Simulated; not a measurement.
# InSb: stress in a strained cell, part 2 of 2

Aim: deform InSb (equal xx and yy strain of -1 %) and compute stress, forces and field gradients with LAPW, PAW and all-electron datasets made for the crystal.

DFT LDA; a database cell (COD). «Crystal datasets» are all-electron PAW datasets made for this crystal.

**5. All-electron PAW on datasets made for the crystal**

Contents of input.yaml:

```yaml
crystal:
  lattice:
    - [5.30343, 0.0, 0.0]
    - [0.0, 5.65488, 0.0]
    - [0.0, 0.0, 3.063]
  atoms:
    - { symbol: In, position: [0.0, 0.0, 0.0] }
    - { symbol: In, position: [0.5, 0.5, 0.0] }
    - { symbol: Sb, position: [0.5, 0.0, 0.835] }
    - { symbol: Sb, position: [0.0, 0.5, 0.165] }
kpoints:
  mp_grid: { grid: [6, 6, 11] }
scf:
  occupations: { method: fermi_dirac, width: 0.08 }
hamiltonian:
  xc: lda
  pseudopotentials: { kind: all_electron, datasets: crystal }
output:
  forces: true
  stress: true
  eigenvalues: true
  efg: { contact_densities: true }
```

Launch:

```
> dft run input.yaml --threads 1 --pin off --max-ram 6144MiB --backend cpu --events-out ev --progress --plain --runs-dir out
```

The program printed:

```text
hamiltonian.pseudopotentials.datasets: crystal makes datasets for this crystal and solves the spheres of its atoms anew in each pass: cutoff 260.0 eV, the density's 1040.0 eV; for an error of 0.50 meV an atom under PBE, 2.0 meV for the cell; an energy difference from a run of another recipe may be off by several times the error for the cell, under r2SCAN by more, where some 0.1 meV an atom stays at smaller errors; In in spheres of 1.349 Å, 13 of its electrons in bands, 8 on its site; Sb in spheres of 1.349 Å, 5 of its electrons in bands, 10 on its site; only band paths and densities of states list, in semicore columns, the levels of the semicore shells that are solved separately: 4s of In, 4p of In, 4d of Sb
band count auto-derived: 24 (N_el = 36.0; filled up to band 18; 22 by the electrons, moments and atoms)
In, Sb: output.efg is read without spin–orbit coupling, which moves field gradients at and beside such atoms by some per cent and up to a factor of two; PAW files take it under magnetization.noncollinear and magnetization.spin_orbit
Engine: dft
Pseudopotentials: kind: all_electron
Pseudopotential: In, paw, valence charge 21, recommended cutoff 260 eV (normal), Koelling and Harmon's equation, gaussian nucleus
Pseudopotential: Sb, paw, valence charge 15, recommended cutoff 260 eV (normal), Koelling and Harmon's equation, gaussian nucleus
Functional definition: SPW92
  exchange = slater_x
  correlation = pw_c
Crystal: 4 atoms, lattice volume = 91.860 Å³
Basis set: ecut = 260 eV, 847 PW (Γ)
Bands: 24, of which v1, the nominal top of the filled ones, is band 18 counted from 1 (17 counted from 0)
Symmetry: 8 space group operations
Space group: Pmmn (ITA 59), of the structure as read, at distance tolerance 4.5e-5 Å
k-points: 96 of 396
Non-local potential: In, projectors of the file, l = 0: 1, l = 1: 1, l = 2: 2
Non-local potential: Sb, projectors of the file, l = 0: 1, l = 1: 1
PAW form: soft (Blöchl's): semilocal exchange-correlation on the pseudo side does not see the compensation charge
PAW one-centre angular grid: In, 590 points (default); XC on its mesh's 1861 points in the sphere
PAW one-centre angular grid: Sb, 110 points (default); XC on its mesh's 1857 points in the sphere
Initial density: superposition of atomic densities (neutral atoms: chi_scale 0, normalization atom)
Initial wavefunctions: pseudopotential atomic-orbital guess
Functional: x = slater, c = lda
iter 1 solved again at ethr=2.35e-3 eV; its pass at ethr=1.00e-1 eV (dr2=8.45e-1 eV) is discarded
SCF iter   1: F=—  HF=-672249.804776 eV  |F-HF|=—  |Δ(HF+E_count)|=         —  Δρ=2.39e-2  dr2=5.89e-1  ethr=2.35e-3  ⟨swp⟩=5.0  Hψ=14456  notcnv=0
preconditioner: auto → Kerker (q_TF=auto, 2.334 Å⁻¹)  [metal: Δε(μ)=0.055 eV  Ē_g=13.573 eV  σ=0.080 eV  W_gap=0.17  n_scr=16 (ndim 8)  ℏωp=23.2 eV  f_vac=0.000  D(μ)=1.61/eV (n_scr^D=8)]
SCF iter   2: F=—  HF=-672249.624563 eV  |F-HF|=—  |Δ(HF+E_count)|=   1.80e-1  Δρ=1.40e-2  dr2=1.92e-1  ethr=1.64e-3  ⟨swp⟩=3.5  Hψ=5348  notcnv=0  defer=3
iter 3 solved again at ethr=2.94e-5 eV; its pass at ethr=5.33e-4 eV (dr2=1.06e-2 eV) is discarded
SCF iter   3: F=—  HF=-672249.520931 eV  |F-HF|=—  |Δ(HF+E_count)|=   1.04e-1  Δρ=3.11e-3  dr2=1.05e-2  ethr=2.94e-5  ⟨swp⟩=2.2  Hψ=9898  notcnv=0  defer=3
SCF iter   4: F=—  HF=-672249.519181 eV  |F-HF|=—  |Δ(HF+E_count)|=   1.75e-3  Δρ=1.22e-3  dr2=9.04e-4  ethr=2.91e-5  ⟨swp⟩=3.0  Hψ=5162  notcnv=0  defer=3
SCF iter   5: F=—  HF=-672249.520114 eV  |F-HF|=—  |Δ(HF+E_count)|=   9.33e-4  Δρ=5.77e-4  dr2=4.11e-4  ethr=2.51e-6  ⟨swp⟩=3.1  Hψ=6604  notcnv=0  defer=5
SCF iter   6: F=—  HF=-672249.519806 eV  |F-HF|=—  |Δ(HF+E_count)|=   3.08e-4  Δρ=1.20e-4  dr2=1.15e-5  ethr=1.14e-6  ⟨swp⟩=3.0  Hψ=5319  notcnv=0  defer=2
SCF iter   7: F=—  HF=-672249.519803 eV  |F-HF|=—  |Δ(HF+E_count)|=   3.36e-6  Δρ=3.72e-5  dr2=9.05e-7  ethr=3.21e-8  ⟨swp⟩=3.0  Hψ=5474  notcnv=0  defer=2
SCF iter   8: F=-672249.519803 eV  HF=-672249.519803 eV  |F-HF|=4.76e-8  |Δ(HF+E_count)|=   1.89e-7  Δρ=9.74e-6  dr2=8.63e-8  ethr=2.51e-9  ⟨swp⟩=2.7  Hψ=4262  notcnv=0  defer=1
SCF 1 converged in 8 iterations: F = -672249.519802 eV  dr2 = 8.63e-8
  Residual-converged pass: ⟨swp⟩=3.8  Hψ=5970  notcnv=0  max |occ|·‖R‖ = 6.6e-6 eV (tolerance 6.7e-6 eV)  dr2=8.50e-8  dr2_onsite=7.26e-8  max |Δocc| = 2.2e-9
SCF converged after 8 iterations
Free energy (F): -672249.519802 eV
Harris-Foulkes:  -672249.519802 eV  (|F-HF|=4.76e-8)
Internal energy: -672249.486913 eV  (E = F + TS)
E sigma→0 (E₀):  -672249.503357 eV
Entropy (-TS):   -0.032889 eV (-8.222 meV/atom)
Past the cutoff: the bands carry plane waves up to 1.75 times it, of which those up to 1.5 times it add -0.000219 eV an atom, each by itself; the spheres take 0.000441 eV an atom off the energy for waves past 1.75 times it
By the cutoff:   a pressure is off by up to 0.008 GPa (1.2 times the spheres' own share and the shells' term, over an atom's volume, and 0.004 GPa: a bound that held against runs at twice the plane waves)
Past the cutoffs: a stress includes 0.0010 GPa for waves and charges beyond them, in addition to the slope of what the spheres take
In the spheres:  the bands' charges fall short by 1.5e-6 e at most (sound up to 1e-3), those of shells solved beside the bands by 1.0e-6 e (sound up to 5e-4)
Fermi energy:    16.473338 eV
--- Per-component energies (eV) ---
  The terms above E_closure are by the made datasets' own strengths, without shells solved beside the bands.
--- Forces (eV/Å), atoms counted from 1 ---
  atom   1  In     0.00000000     0.00000000     0.28140194
  atom   2  In     0.00000000     0.00000000    -0.28140194
  atom   3  Sb     0.00000000    -0.00000000    -0.71125233
  atom   4  Sb     0.00000000     0.00000000     0.71125233
  max |Σ_I F_I| component: 0.00e0 eV/Å
--- Stress (GPa, compression-positive) ---
       26.714589      -0.000000      -0.000000
       -0.000000      11.048340       0.000000
       -0.000000       0.000000       4.573055
  P = ⅓ Tr σ = 14.1120 GPa (141.120 kbar)
  It holds what live shells' own plane waves past their cutoff add
--- PAW observables at the nuclei: V_zz in 10²¹ V/m², potentials from the cell's mean, atoms counted from 1 ---
  atom   1  In V_zz =    -7.771172   η = 0.8376   by run symmetry: allowed
            electrostatic potential = -7939.049832 V   contact ρ = 1128425.007512 e/Å³
  atom   2  In V_zz =    -7.771172   η = 0.8376   by run symmetry: allowed
            electrostatic potential = -7939.049832 V   contact ρ = 1128425.007512 e/Å³
  atom   3  Sb V_zz =   +15.381587   η = 0.0081   by run symmetry: allowed
            electrostatic potential = -8409.734627 V   contact ρ = 1344610.611136 e/Å³
  atom   4  Sb V_zz =   +15.381587   η = 0.0081   by run symmetry: allowed
            electrostatic potential = -8409.734627 V   contact ρ = 1344610.611136 e/Å³
--- Band table (eV; the first three rows and the last of 96) ---
  k-point 0: bands = ["1.1530", "1.2131", "1.3667", "1.5551", "1.5878", "1.7267", "1.7646", "1.7845", "1.8134", "1.8366", "3.5679", "6.7926", "10.5180", "10.5734", "10.6207", "13.5089", "13.8863", "14.2571", "19.6764", "20.6486", "20.6506", "22.9065"]
  k-point 1: bands = ["1.1683", "1.2506", "1.4123", "1.5586", "1.5928", "1.7286", "1.7411", "1.7638", "1.7904", "1.8168", "3.7065", "6.8991", "10.6572", "10.6993", "10.7601", "13.6385", "13.9975", "14.3829", "18.4303", "19.7807", "20.4179", "22.9598"]
  k-point 2: bands = ["1.2084", "1.3489", "1.5362", "1.5680", "1.6073", "1.6792", "1.7088", "1.7298", "1.7337", "1.7642", "4.1206", "7.2180", "11.0603", "11.0839", "11.1625", "14.0060", "14.3255", "14.7384", "16.0035", "18.2853", "20.0950", "22.3196"]
  k-point 95: bands = ["1.4738", "1.4738", "1.5015", "1.5015", "1.5920", "1.5920", "1.6355", "1.6355", "1.8932", "1.8932", "7.6829", "7.6829", "10.8147", "10.8147", "12.0710", "12.0710", "13.6339", "13.6339", "19.0921", "19.0921", "20.5727", "20.5727"]
```

Hardware: 1 thread of Arm Neoverse V2, shared host; peak memory 0.93 GiB.

In short: pressure 14.11 GPa; no gap; largest force 0.711 eV/Å; Vzz In1 -7.77 (η = 0.84), Sb3 15.38 (η = 0.01) (10²¹ V/m²).

**6. Side by side**

Stress (GPa, compression positive):

```tsv
method	xx	yy	zz	yz	xz	xy
LAPW	26.71	11.05	4.58	0.00	0.00	0.00
PAW	26.69	11.01	4.54	0.00	0.00	0.00
crystal datasets	26.71	11.05	4.57	0.00	0.00	0.00
```

Forces (eV/Å):

```tsv
atom	LAPW x	LAPW y	LAPW z	PAW x	PAW y	PAW z	crystal datasets x	crystal datasets y	crystal datasets z
In1	0.000	0.000	0.281	0.000	0.000	0.282	0.000	0.000	0.281
In2	0.000	0.000	-0.281	0.000	0.000	-0.282	0.000	0.000	-0.281
Sb3	0.000	0.000	-0.711	0.000	0.000	-0.711	0.000	0.000	-0.711
Sb4	0.000	0.000	0.711	0.000	0.000	0.711	0.000	0.000	0.711
```

| method | pressure (GPa) | largest force (eV/Å) | Vzz In1 (10²¹ V/m²) | Vzz Sb3 (10²¹ V/m²) | SCF cycles, all passes |
| --- | --- | --- | --- | --- | --- |
| LAPW | 14.11 | 0.711 | – | – | 9 |
| PAW | 14.08 | 0.711 | -7.94 | 15.27 | 7 |
| crystal datasets | 14.11 | 0.711 | -7.77 | 15.38 | 8 |

**7. Summary of results**

The summary covers parts 1 to 2.

| quantity | value |
| --- | --- |
| pressure | LAPW 14.11, PAW 14.08, crystal datasets 14.11 GPa |
| largest shear or deviatoric stress (LAPW) | 12.60 GPa |

**Reading.** The largest part of the stress beyond the pressure is 12.60 GPa in size, in the xx component; the atoms are carried along and not relaxed. No run of the undeformed cell stands beside it, so the pressure holds what the given cell had before the change. PAW: stress within 0.04 GPa of LAPW, forces within 1 meV/Å. Crystal datasets: stress within 0.01 GPa of LAPW, forces within 1 meV/Å. Spin-orbit coupling is left out, though the cell holds Sb; in elements this heavy it can shift bands and gaps by tenths of an eV.
